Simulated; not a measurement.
# Cu3Pd (P4/mmm): comparison of functionals at one structure in Python

How far apart do the functionals lie for Cu3Pd (P4/mmm) at one structure? The task is a comparison of functionals at one structure, for Cu3Pd (P4/mmm).

Computed with the Python package of the program. The levels of theory stand in the script.

## (1) The structure

It takes space group P4/mmm (No. 123, tetragonal). The conventional cell has a = 3.697 Å, b = 3.697 Å, c = 3.659 Å, α = 90.00°, β = 90.00°, γ = 90.00°. Cu (site symmetry mmm) is surrounded by 8 Cu at 2.60 to 2.61 Å and 4 Pd at 2.60 Å. Cu (site symmetry 4/mmm) has 8 Cu at 2.60 Å and 4 Pd at 2.61 Å in its first shell of neighbours. Pd (site symmetry 4/mmm) is surrounded by 12 Cu at 2.60 to 2.61 Å.

No structure file is read: the coordinates are typed or built in the script.

## (2) The code

xc.py

```python
# -*- coding: utf-8 -*-
"""Functional comparison for Cu3Pd (totals differ with the potentials too)."""

import csv

import dft as az

lattice = az.Lattice.of(
    [3.697, 0.0, 0.0],
    [0.0, 3.697, 0.0],
    [0.0, 0.0, 3.659],
)
sites = [
    ("Cu", [0.0, 0.5, 0.5]),
    ("Cu", [0.5, 0.0, 0.5]),
    ("Cu", [0.5, 0.5, 0.0]),
    ("Pd", [0.0, 0.0, 0.0]),
]
system = az.Crystal(lattice=lattice)
for symbol, position in sites:
    system = system.atom(symbol, position)

base = (
    system.calculation()
    .pseudopotentials("paw")
    .basis(450)
    .kpoints(6)
    .occupations("Marzari-Vanderbilt", width=100 * az.meV)
    .stress()
)

rows = []
for value in ["lda", "pbesol", "blyp"]:
    summary = base.functional(value).run(threads=1).report
    rows.append((value, summary["free_energy_ev"] / len(summary["lattice"]["sites"]), summary["n_iterations"], sum(summary["stress_gpa"][i][i] for i in range(3)) / 3, summary["n_kpoints"]))

with open("xc.csv", "w", newline="") as handle:
    writer = csv.writer(handle)
    writer.writerow(["functional", "F/atom (eV)", "iterations", "P (GPa)", "k-points"])
    writer.writerows([round(v, 5) if isinstance(v, float) else v for v in row] for row in rows)
print(open("xc.csv").read())
```

## (3) The calls as engine input

The engine receives this input (first run):

```yaml
crystal:
  lattice:
    - [3.697, 0.0, 0.0]
    - [0.0, 3.697, 0.0]
    - [0.0, 0.0, 3.659]
  atoms:
    - { symbol: Cu, position: [0.0, 0.5, 0.5] }
    - { symbol: Cu, position: [0.5, 0.0, 0.5] }
    - { symbol: Cu, position: [0.5, 0.5, 0.0] }
    - { symbol: Pd, position: [0.0, 0.0, 0.0] }
basis:
  ecutwfc: 450.0
kpoints:
  mp_grid:
    grid: [6, 6, 6]
hamiltonian:
  xc: lda
  pseudopotentials:
    kind: paw
scf:
  occupations:
    method: cold
    width: 0.1
output:
  stress: true
```

## (4) Launch

On the command line:

```sh
python xc.py
```

The program printed:

```text
functional,F/atom (eV),iterations,P (GPa),k-points
lda,-6628.00867,8,-10.34966,40
pbesol,-6668.33598,9,-4.33422,40
blyp,-6722.59732,9,13.63996,40
```

It took 15 s on 1 thread of Arm Neoverse V2, shared host; peak memory 0.43 GiB.

## (5) What changed from run to run

The engine's inputs for the other runs:

Run 2, against run 1:

```diff
@@ -17 +17 @@
-  xc: lda
+  xc: pbesol
```

Run 3, against run 1:

```diff
@@ -17 +17 @@
-  xc: lda
+  xc: blyp
```

## (6) The runs side by side

The 3 runs, in the order started:

| run | functional | energy (eV/atom) | pressure (GPa) | SCF cycles | CPU time (s) |
| --- | --- | --- | --- | --- | --- |
| 1 | lda | -6628.0087 | -10.35 | 8 | 4.5 |
| 2 | pbesol | -6668.3360 | -4.33 | 9 | 4.8 |
| 3 | blyp | -6722.5973 | 13.64 | 9 | 4.9 |

Energies are free energies F = E - TS of the smeared occupations. Totals under unlike functionals or potentials can't be compared directly.

## (7) Outcome

```
             quantity                           value
        runs compared                               3
pressure at this cell  -10.3 (lda) to 13.6 GPa (blyp)
```

What this shows: From lowest to highest: LDA (-10.3 GPa), PBEsol (-4.3 GPa) and BLYP (13.6 GPa). At a fixed cell a lower pressure usually means a smaller equilibrium volume, so LDA prefers the smallest cell and BLYP the largest. Notes:
- No spin polarisation was allowed.
- The mesh is modest for a metal, so energies can be off by several to tens of meV an atom and pressures by half a GPa or more; differences at equal mesh fare better.
- Within a few hundredths of an angstrom the cell has the higher group Pm-3m; the lower one is a small distortion.
- Pressure is positive in compression.
- Total energies of different functionals can't be compared; pressures, moments and gaps at this one structure can.
